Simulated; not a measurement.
**Excited configurations of Tl**

Aim: excitation energies and quantum defects of the outer electron of Tl, by total-energy differences.

The numbers are computed with a radial shooting solver on a logarithmic mesh, Libxc functionals (Dirac Kohn-Sham, PBE, spin-unpolarised, spherical densities, point nucleus; open shells are shared between the two j in proportion to 2j + 1), except any that are marked as measured or tabulated.

### 1 What is computed

* element: thallium (Z = 81)
* charge: 0
* electrons: 81
* configuration: [Hg] 6p1

Outer shells as boxes (Hund's rule):

Tl
```
[Hg] core
6p [↑ ][  ][  ]
```

### 2 Ground configuration: [Hg] 6p1

Input:

```text
Z 81
configuration [Hg] 6p1
relativity Dirac
functional pbe,pbe
spin unpolarised
j_filling average
nucleus point
c 137.035999084
```

### 3 The ion: [Hg]

Input: that of step 2 with these lines changed.

```diff
@@ -1,3 +1,3 @@
 Z 81
-configuration [Hg] 6p1
+configuration [Hg]
 relativity Dirac
```

### 4 Outer electron in 5f: [Hg] 5f1

Input: that of step 3 with these lines changed.

```diff
@@ -1,3 +1,3 @@
 Z 81
-configuration [Hg]
+configuration [Hg] 5f1
 relativity Dirac
```

### 5 Outer electron in 6d: [Hg] 6d1

Input: that of step 4 with these lines changed.

```diff
@@ -1,3 +1,3 @@
 Z 81
-configuration [Hg] 5f1
+configuration [Hg] 6d1
 relativity Dirac
```

### 6 Outer electron in 6f: [Hg] 6f1

Input: that of step 5 with these lines changed.

```diff
@@ -1,3 +1,3 @@
 Z 81
-configuration [Hg] 6d1
+configuration [Hg] 6f1
 relativity Dirac
```

### 7 Outer electron in 7s: [Hg] 7s1

Input: that of step 6 with these lines changed.

```diff
@@ -1,3 +1,3 @@
 Z 81
-configuration [Hg] 6f1
+configuration [Hg] 7s1
 relativity Dirac
```

### 8 Outer electron in 7p: [Hg] 7p1

Input: that of step 7 with these lines changed.

```diff
@@ -1,3 +1,3 @@
 Z 81
-configuration [Hg] 7s1
+configuration [Hg] 7p1
 relativity Dirac
```

### 9 Outer electron in 7d: [Hg] 7d1

Input: that of step 8 with these lines changed.

```diff
@@ -1,3 +1,3 @@
 Z 81
-configuration [Hg] 7p1
+configuration [Hg] 7d1
 relativity Dirac
```

### 10 Outer electron in 7f: [Hg] 7f1

Input: that of step 9 with these lines changed.

```diff
@@ -1,3 +1,3 @@
 Z 81
-configuration [Hg] 7d1
+configuration [Hg] 7f1
 relativity Dirac
```

What does the calculation give? Wanted: for each run, outer orbital; excitation; binding; n*; quantum defect; <r>.

As calculated:

| outer orbital | excitation (eV) | binding (eV) | n* | quantum defect | <r> (bohr) |
| --- | --- | --- | --- | --- | --- |
| 5f | 4.362 | 0.911 | 3.865 | 1.135 | 17.34 |
| 6d | 3.641 | 1.632 | 2.888 | 3.112 | 9.927 |
| 6f | 4.644 | 0.629 | 4.650 | 1.350 | 29.34 |
| 7s | 2.422 | 2.851 | 2.185 | 4.815 | 7.567 |
| 7p | 3.342 | 1.931 | 2.655 | 4.345 | 10.48 |
| 7d | 4.241 | 1.032 | 3.631 | 3.369 | 18.51 |
| 7f | 4.818 | 0.455 | 5.469 | 1.531 | 43.97 |

In words: Binding is E(ion) − E, and n* = 1/√(2·binding) in atomic units. The Δ-SCF energy to the ion that was run is 5.273 eV (NIST's first ionisation energy, to the ion's ground state: 6.108 eV, measured). Mean quantum defects: f 1.34, d 3.24, s 4.82, p 4.35. They fall with l, since high-l orbitals stay out of the core. Self-interaction in the functional shifts them, so they are the method's values and not measured ones. Spin polarisation and multiplet splitting are left out, so open shells lie too high by an amount that depends on their filling. Sharing an open shell by 2j + 1 raises it above the true ground level by a part of the spin-orbit splitting, which enters the differences from NIST.

**Sources of the measured values.**

NIST reports: ionisation energy of Tl 6.10829 eV.

Time and hardware: 9 timed runs behind this took 0.19 to 0.35 s of wall time each (median 0.23 s), on one thread (processor not recorded).
